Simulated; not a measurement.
# FH2MoNOS: single points with varied inputs

How do the results and run time of FH2MoNOS respond when the settings are drawn wide?

Program: an electronic-structure code, Gaussian basis. Level of theory: the settings change from run to run. These are calculated values, not measurements.

1 further run of the same task is left out (for a known fault of the program).

## 1. The geometry

The geometry comes from an earlier relaxation with PBE0-D4 in a triple-zeta def2 set; it is a stationary point, not always the lowest conformer. Mo takes a core potential in def2 sets; no spin-orbit term is included.

SMILES `[NH2][Mo](=[O])([F])=[S]`, 7 atoms, charge 0, spin multiplicity 1.

Atoms are counted from 1 here; the program's logs count them from 0.

Bond lengths: N1–Mo2 1.906 Å, N1–H6 1.010 Å, N1–H7 1.010 Å, Mo2–O3 1.667 Å, Mo2–F4 1.849 Å, Mo2–S5 2.109 Å. Angles: Mo2–N1–H6 122.0°, Mo2–N1–H7 124.5°, H6–N1–H7 112.0°, N1–Mo2–O3 107.4°, N1–Mo2–F4 110.3°, N1–Mo2–S5 107.9°, O3–Mo2–F4 110.3°, O3–Mo2–S5 110.7°, F4–Mo2–S5 110.2°.

## 2. B3LYP5/def2-TZVP

Set apart from the defaults: multiplicity 3, atoms shaken by 0.03 Å, density fitting with def2-universal-jkfit.

File in.yaml:

```yaml
crystal:
  periodic: [false, false, false]
  atoms:
    - {symbol: N, position_ang: [-0.691604, 0.735204, 0.579641]}
    - {symbol: Mo, position_ang: [0.426107, -0.578410, -0.303234]}
    - {symbol: O, position_ang: [1.791706, -0.712494, 0.588061]}
    - {symbol: F, position_ang: [-0.453729, -2.119631, -0.399339]}
    - {symbol: S, position_ang: [0.825171, 0.173067, -2.172106]}
    - {symbol: H, position_ang: [-0.558789, 1.065878, 1.555142]}
    - {symbol: H, position_ang: [-1.314109, 1.407184, 0.072508]}
basis:
  gaussian: {orbitals: def2-TZVP, fitting: {mean_field: def2-universal-jkfit}}
magnetization: {spin_polarized: true, initial_magnetization: 2}
hamiltonian: {xc: {name: B3LYP5}}
output: {forces: true}
```

Run with:

```sh
$ dft run in.yaml --threads 4 --pin off --events-out ev --progress --plain --max-ram 10444MiB
```

What it wrote (excerpt; [...] marks lines left out):

```text
Functional definition: B3LYP5
  name "B3LYP5"
  cite "Stephens, Devlin, Chabalowski & Frisch, J. Phys. Chem. 98, 11623 (1994) doi:10.1021/j100096a001"
  cite "Becke, Phys. Rev. A 38, 3098 (1988) doi:10.1103/PhysRevA.38.3098"
  cite "Lee, Yang & Parr, Phys. Rev. B 37, 785 (1988) doi:10.1103/PhysRevB.37.785"
  cite "Vosko, Wilk & Nusair, Can. J. Phys. 58, 1200 (1980) doi:10.1139/p80-159"
[...]
650 factors; integrals over basis functions are off by at most 1.6e0 eV
[...]
mean field -18977.86278490 eV, -697.4235936878 hartree, gradient 1.1e-5 eV, S^2 2.008559; 6 other end points of the search recorded, 0 dependent functions left out
[...]
reference -18977.86306544 eV, -697.4236039973 hartree; 29, 27 occupied and 153, 155 virtual orbitals, 650 factors
Total energy: -18977.86306544 eV, -697.4236039973 hartree
Atom 0 at    -0.691604     0.735204     0.579641 Å, force    -0.940273     1.621021     0.017594 eV/Å
Atom 1 at     0.426107    -0.578410    -0.303234 Å, force    -3.223353    -0.523033     5.553357 eV/Å
Atom 2 at     1.791706    -0.712494     0.588061 Å, force     4.011122     0.222822     1.664624 eV/Å
Atom 3 at    -0.453729    -2.119631    -0.399339 Å, force    -2.057631    -2.946274    -0.529026 eV/Å
Atom 4 at     0.825171     0.173067    -2.172106 Å, force     1.610072     2.787437    -6.410458 eV/Å
Atom 5 at    -0.558789     1.065878     1.555142 Å, force    -0.138353    -0.492801    -0.955966 eV/Å
Atom 6 at    -1.314109     1.407184     0.072508 Å, force     0.738416    -0.669172     0.659874 eV/Å
Dipole moment:    -0.329485     0.434191     0.076378 e Å
```

Run time: 14 s. Hardware: 4 threads of Arm Neoverse V1, shared host; peak memory 0.45 GiB.

Largest force 7.173 eV/Å, dipole 2.64 D, ⟨S²⟩ 2.009.

## 3. CCSD(T)/def2-mTZVPP

This run has finite nuclei, correlated electrons set to all.

File in.yaml:

```yaml
crystal:
  periodic: [false, false, false]
  atoms:
    - {symbol: N, position_ang: [-0.690789, 0.750148, 0.579890]}
    - {symbol: Mo, position_ang: [0.412864, -0.540229, -0.285468]}
    - {symbol: O, position_ang: [1.796165, -0.707267, 0.629748]}
    - {symbol: F, position_ang: [-0.471741, -2.158538, -0.412231]}
    - {symbol: S, position_ang: [0.874324, 0.189721, -2.209343]}
    - {symbol: H, position_ang: [-0.568281, 0.994247, 1.552654]}
    - {symbol: H, position_ang: [-1.291343, 1.403919, 0.099150]}
basis:
  gaussian: {orbitals: def2-mTZVPP, nuclear_model: gaussian}
hamiltonian: {xc: {name: HF}}
correlation: {method: ccsd_t, electrons: all}
```

Same command.

What it wrote (excerpt; [...] marks lines left out):

```text
Functional definition: HF
  name "HF"
  cite "Fock, Z. Phys. 61, 126 (1930) doi:10.1007/BF01340294"
  parent pbe
[...]
1357 factors; integrals over basis functions are off by at most 1.1e-3 eV
[...]
mean field -18915.20555844 eV, -695.1209830857 hartree, gradient 2.2e-6 eV, S^2 0.000000; 2 other end points of the search recorded, 0 dependent functions left out; unrestricted orbitals would lower it
[...]
reference -18915.20555844 eV, -695.1209830857 hartree; 28, 28 occupied and 114, 114 virtual orbitals, 1357 factors
second order -35.33077144 eV of doubles, -0.00000000 eV of singles
cycle   1  -30.83604254 eV  change     4.5e0 eV  update   3.2e-1
[...]
cycle  14  -33.18956611 eV  change    3.9e-5 eV  update   1.1e-5
perturbative correction -1.93999674 eV, -0.0712935653 hartree
Total energy: -18950.33512129 eV, -696.4119707089 hartree
```

Run time: 87 s. Hardware: 4 threads of Arm Neoverse V1, shared host; peak memory 1.6 GiB.

T1 0.017.

## 4. wB97X/def2-mTZVPP

in.yaml: that of step 3 with these lines changed.

```diff
@@ -11,4 +11,3 @@
 basis:
-  gaussian: {orbitals: def2-mTZVPP, nuclear_model: gaussian}
-hamiltonian: {xc: {name: HF}}
-correlation: {method: ccsd_t, electrons: all}
+  gaussian: {orbitals: def2-mTZVPP}
+hamiltonian: {xc: {name: wB97X}}
```

Launched as before.

What it wrote (excerpt; [...] marks lines left out):

```text
Functional definition: wB97X
  name "wB97X"
  cite "Chai & Head-Gordon, J. Chem. Phys. 128, 084106 (2008) doi:10.1063/1.2834918"
  cite "Becke, J. Chem. Phys. 107, 8554 (1997) doi:10.1063/1.475007"
[...]
  # The coefficients of nought are those of the uniform gas.
[...]
      + exact_x_lr(omega)
[...]
      + integral(e_c_pw_opposite_spin*poly(b97_u_opposite, 1, cos1, cos2, cos3, cos4))
1164 factors; their error is unknown
348 factors; integrals over basis functions are off by at most 1.1e-5 eV
[...]
mean field -18982.36851340 eV, -697.5891761559 hartree, gradient 1.1e-5 eV, S^2 0.000000; 0 other end points of the search recorded, 0 dependent functions left out
reference -18982.36846498 eV, -697.5891743766 hartree; 28, 28 occupied and 114, 114 virtual orbitals, 1164 factors
Total energy: -18982.36846498 eV, -697.5891743766 hartree
```

Run time: 4.1 s. Hardware: 4 threads of Arm Neoverse V1, shared host.

## 5. RPBE/def2-TZVPP

Set apart from the defaults: charge +1, multiplicity 2, density fitting with def2-universal-jkfit, D3(BJ) with three-body dispersion.

in.yaml: that of step 4 with these lines changed.

```diff
@@ -11,3 +11,6 @@
 basis:
-  gaussian: {orbitals: def2-mTZVPP}
-hamiltonian: {xc: {name: wB97X}}
+  gaussian: {orbitals: def2-TZVPP, fitting: {mean_field: def2-universal-jkfit}}
+total_charge: 1
+magnetization: {spin_polarized: true, initial_magnetization: 1}
+hamiltonian: {xc: {name: RPBE}, dispersion: d3bjatm}
+output: {forces: true}
```

Same command.

What it wrote (excerpt; [...] marks lines left out):

```text
Functional definition: RPBE
  name "RPBE"
  cite "Hammer, Hansen & Nørskov, Phys. Rev. B 59, 7413 (1999) doi:10.1103/PhysRevB.59.7413"
  cite "Perdew, Burke & Ernzerhof, Phys. Rev. Lett. 77, 3865 (1996) doi:10.1103/PhysRevLett.77.3865"
[...]
650 factors; integrals over basis functions are off by at most 1.6e0 eV
[...]
mean field -18977.38811326 eV, -697.4061498265 hartree, gradient 1.8e-5 eV, S^2 0.760066; 7 other end points of the search recorded, 0 dependent functions left out
[...]
reference -18977.38816536 eV, -697.4061517413 hartree; 28, 27 occupied and 191, 192 virtual orbitals, 650 factors
Total energy: -18978.95476049 eV, -697.4637230504 hartree
Atom 0 at    -0.690789     0.750148     0.579890 Å, force     0.407084    -0.309520    -0.325848 eV/Å
Atom 1 at     0.412864    -0.540229    -0.285468 Å, force    -1.376821    -1.367611     2.451051 eV/Å
Atom 2 at     1.796165    -0.707267     0.629748 Å, force     0.434310    -0.015914     0.029175 eV/Å
Atom 3 at    -0.471741    -2.158538    -0.412231 Å, force     0.144905     0.333455    -0.032515 eV/Å
Atom 4 at     0.874324     0.189721    -2.209343 Å, force     0.821371     0.965062    -2.431240 eV/Å
Atom 5 at    -0.568281     0.994247     1.552654 Å, force     0.125180     0.181581     0.536373 eV/Å
Atom 6 at    -1.291343     1.403919     0.099150 Å, force    -0.556028     0.212946    -0.226996 eV/Å
Dipole moment:    -0.333957     0.817389    -0.034747 e Å
```

It took 9 s on 4 threads of Arm Neoverse V1, shared host.

Largest force 3.126 eV/Å, ⟨S²⟩ 0.760.

## 6. wB97X/def2-SVPD

Options: atoms shaken by 0.03 Å.

File in.yaml:

```yaml
crystal:
  periodic: [false, false, false]
  atoms:
    - {symbol: N, position_ang: [-0.687221, 0.750331, 0.596831]}
    - {symbol: Mo, position_ang: [0.437054, -0.490880, -0.295304]}
    - {symbol: O, position_ang: [1.785716, -0.713165, 0.648972]}
    - {symbol: F, position_ang: [-0.464509, -2.140961, -0.406814]}
    - {symbol: S, position_ang: [0.915289, 0.216885, -2.237669]}
    - {symbol: H, position_ang: [-0.603721, 0.995374, 1.565666]}
    - {symbol: H, position_ang: [-1.298242, 1.415113, 0.113093]}
basis:
  gaussian: {orbitals: def2-SVPD}
hamiltonian: {xc: {name: wB97X}}
```

Launched as before.

What it wrote (excerpt; [...] marks lines left out):

```text
Functional definition: wB97X
  name "wB97X"
  cite "Chai & Head-Gordon, J. Chem. Phys. 128, 084106 (2008) doi:10.1063/1.2834918"
  cite "Becke, J. Chem. Phys. 107, 8554 (1997) doi:10.1063/1.475007"
[...]
  # The coefficients of nought are those of the uniform gas.
[...]
      + exact_x_lr(omega)
[...]
      + integral(e_c_pw_opposite_spin*poly(b97_u_opposite, 1, cos1, cos2, cos3, cos4))
1264 factors; their error is unknown
429 factors; integrals over basis functions are off by at most 2.0e-5 eV
[...]
mean field -18972.00175606 eV, -697.2082048506 hartree, gradient 3.0e-5 eV, S^2 0.000000; 0 other end points of the search recorded, 0 dependent functions left out
reference -18972.00170817 eV, -697.2082030908 hartree; 28, 28 occupied and 115, 115 virtual orbitals, 1264 factors
Total energy: -18972.00170817 eV, -697.2082030908 hartree
```

It took 4.9 s on 4 threads of Arm Neoverse V1, shared host.

## 7. wPBEh/def2-SVPD

File in.yaml:

```yaml
crystal:
  periodic: [false, false, false]
  atoms:
    - {symbol: N, position_ang: [-0.690789, 0.750148, 0.579890]}
    - {symbol: Mo, position_ang: [0.412864, -0.540229, -0.285468]}
    - {symbol: O, position_ang: [1.796165, -0.707267, 0.629748]}
    - {symbol: F, position_ang: [-0.471741, -2.158538, -0.412231]}
    - {symbol: S, position_ang: [0.874324, 0.189721, -2.209343]}
    - {symbol: H, position_ang: [-0.568281, 0.994247, 1.552654]}
    - {symbol: H, position_ang: [-1.291343, 1.403919, 0.099150]}
basis:
  gaussian: {orbitals: def2-SVPD}
hamiltonian: {xc: {name: wPBEh}}
```

Same command.

What it wrote (excerpt; [...] marks lines left out):

```text
Functional definition: wPBEh
  name "wPBEh"
  cite "Heyd, Scuseria & Ernzerhof, J. Chem. Phys. 118, 8207 (2003) doi:10.1063/1.1564060"
  cite "Krukau, Vydrov, Izmaylov & Scuseria, J. Chem. Phys. 125, 224106 (2006) doi:10.1063/1.2404663"
  cite "Heyd & Scuseria, J. Chem. Phys. 120, 7274 (2004) doi:10.1063/1.1668634"
  cite "Ernzerhof & Perdew, J. Chem. Phys. 109, 3313 (1998) doi:10.1063/1.476928"
  cite "Perdew, Burke & Ernzerhof, Phys. Rev. Lett. 77, 3865 (1996) doi:10.1103/PhysRevLett.77.3865"
  parent pbe
[...]
1290 factors; their error is unknown
137 factors; integrals over basis functions are off by at most 6.4e-7 eV
[...]
mean field -18964.79671801 eV, -696.9434245860 hartree, gradient 6.7e-5 eV, S^2 0.000000; 0 other end points of the search recorded, 0 dependent functions left out
reference -18964.79677410 eV, -696.9434266473 hartree; 28, 28 occupied and 115, 115 virtual orbitals, 1290 factors
Total energy: -18964.79677410 eV, -696.9434266473 hartree
```

It took 2 s on 4 threads of Arm Neoverse V1, shared host.

## 8. CAM-B3LYP/def2-SVP

Set apart from the defaults: charge +1, multiplicity 2, D4 dispersion.

in.yaml: that of step 7 with these lines changed.

```diff
@@ -11,3 +11,6 @@
 basis:
-  gaussian: {orbitals: def2-SVPD}
-hamiltonian: {xc: {name: wPBEh}}
+  gaussian: {orbitals: def2-SVP}
+total_charge: 1
+magnetization: {spin_polarized: true, initial_magnetization: 1}
+hamiltonian: {xc: {name: CAM-B3LYP}, dispersion: d4}
+output: {forces: true}
```

Same command.

What it wrote (excerpt; [...] marks lines left out):

```text
Functional definition: CAM-B3LYP
  name "CAM-B3LYP"
  cite "Yanai, Tew & Handy, Chem. Phys. Lett. 393, 51 (2004) doi:10.1016/j.cplett.2004.06.011"
  cite "Iikura, Tsuneda, Yanai & Hirao, J. Chem. Phys. 115, 3540 (2001) doi:10.1063/1.1383587"
  cite "Becke, Phys. Rev. A 38, 3098 (1988) doi:10.1103/PhysRevA.38.3098"
  cite "Lee, Yang & Parr, Phys. Rev. B 37, 785 (1988) doi:10.1103/PhysRevB.37.785"
  cite "Vosko, Wilk & Nusair, Can. J. Phys. 58, 1200 (1980) doi:10.1139/p80-159"
[...]
  # Exact exchange under (alpha + beta erf(omega r))/r, Becke's under what is left of 1/r.
[...]
987 factors; integrals over basis functions are off by at most 1.0e-3 eV
267 factors; integrals over basis functions are off by at most 6.6e-6 eV
[...]
mean field -18960.46980506 eV, -696.7844134678 hartree, gradient 1.7e-5 eV, S^2 0.769954; 4 other end points of the search recorded, 0 dependent functions left out
[...]
reference -18960.46995050 eV, -696.7844188128 hartree; 28, 27 occupied and 73, 74 virtual orbitals, 987 factors
Total energy: -18960.63478440 eV, -696.7904763467 hartree
Atom 0 at    -0.690789     0.750148     0.579890 Å, force     1.161772    -1.251770    -0.941276 eV/Å
Atom 1 at     0.412864    -0.540229    -0.285468 Å, force    -0.875084    -1.637065     4.322058 eV/Å
Atom 2 at     1.796165    -0.707267     0.629748 Å, force    -1.210144     0.264434    -1.125962 eV/Å
Atom 3 at    -0.471741    -2.158538    -0.412231 Å, force     0.519556     1.083590    -0.013700 eV/Å
Atom 4 at     0.874324     0.189721    -2.209343 Å, force     0.924429     0.999916    -2.674741 eV/Å
Atom 5 at    -0.568281     0.994247     1.552654 Å, force     0.108617     0.207991     0.679034 eV/Å
Atom 6 at    -1.291343     1.403919     0.099150 Å, force    -0.629145     0.332905    -0.245412 eV/Å
Dipole moment:    -0.309793     0.868890    -0.100000 e Å
```

Wall time 7 s (4 threads of Arm Neoverse V1, shared host).

Largest force 4.704 eV/Å, ⟨S²⟩ 0.770.

## 9. HSE06/def2-SVPD

This run has atoms shaken by 0.15 Å, a point charge of -1.00 e beside it.

File in.yaml:

```yaml
crystal:
  periodic: [false, false, false]
  atoms:
    - {symbol: N, position_ang: [-0.757203, 0.536894, 0.683237]}
    - {symbol: Mo, position_ang: [0.219440, -0.369341, -0.193152]}
    - {symbol: O, position_ang: [1.761773, -0.742841, 0.633657]}
    - {symbol: F, position_ang: [-0.499595, -2.066579, -0.482801]}
    - {symbol: S, position_ang: [0.889468, 0.129598, -2.258134]}
    - {symbol: H, position_ang: [-0.501074, 0.835879, 1.602295]}
    - {symbol: H, position_ang: [-1.430116, 1.627825, -0.015720]}
basis:
  gaussian: {orbitals: def2-SVPD, point_charges: [{charge: -1.00, position_ang: [5.821, -0.507, 0.765]}]}
hamiltonian: {xc: {name: HSE06}}
```

Launched as before.

What it wrote (excerpt; [...] marks lines left out):

```text
Functional definition: HSE06
  name "HSE06"
  cite "Heyd, Scuseria & Ernzerhof, J. Chem. Phys. 118, 8207 (2003) doi:10.1063/1.1564060"
  cite "Krukau, Vydrov, Izmaylov & Scuseria, J. Chem. Phys. 125, 224106 (2006) doi:10.1063/1.2404663"
  cite "Heyd & Scuseria, J. Chem. Phys. 120, 7274 (2004) doi:10.1063/1.1668634"
  cite "Ernzerhof & Perdew, J. Chem. Phys. 109, 3313 (1998) doi:10.1063/1.476928"
  cite "Perdew, Burke & Ernzerhof, Phys. Rev. Lett. 77, 3865 (1996) doi:10.1103/PhysRevLett.77.3865"
  parent pbe
[...]
  # The whole range is PBE's own exchange, as in plane waves. The composition of these papers is wPBEh.
[...]
1290 factors; their error is unknown
138 factors; integrals over basis functions are off by at most 5.4e-7 eV
[...]
mean field -18958.04286289 eV, -696.6952249883 hartree, gradient 2.9e-5 eV, S^2 0.000000; 0 other end points of the search recorded, 0 dependent functions left out
reference -18958.04291857 eV, -696.6952270343 hartree; 28, 28 occupied and 115, 115 virtual orbitals, 1290 factors
Total energy: -18958.04291857 eV, -696.6952270343 hartree
```

Wall time 2.2 s (4 threads of Arm Neoverse V1, shared host).

## 10. The runs in one table

```csv
level,charge,multiplicity,geometry,functions,energy (eV),time
B3LYP5/def2-TZVP,0,3,shaken,182,-18977.863,14 s
CCSD(T)/def2-mTZVPP,0,1,relaxed,142,-18950.335,87 s
wB97X/def2-mTZVPP,0,1,relaxed,142,-18982.368,4.1 s
RPBE/def2-TZVPP,1,2,relaxed,219,-18978.955,9 s
wB97X/def2-SVPD,0,1,shaken,143,-18972.002,4.9 s
wPBEh/def2-SVPD,0,1,relaxed,143,-18964.797,2 s
CAM-B3LYP/def2-SVP,1,2,relaxed,101,-18960.635,7 s
HSE06/def2-SVPD,0,1,"shaken, point charge",143,-18958.043,2.2 s
```

## 11. Results

| quantity | value |
| --- | --- |
| runs | 8 |
| quickest | wPBEh/def2-SVPD, 2 s |
| slowest | CCSD(T)/def2-mTZVPP, 87 s |
| spread of total energies, same state and geometry | 32.0 eV |

Run time spans a factor of 43, from wPBEh/def2-SVPD to CCSD(T)/def2-mTZVPP. The jobs differ in tasks and options as well as level. The totals spread over 32 eV; they can't be compared across methods or bases.
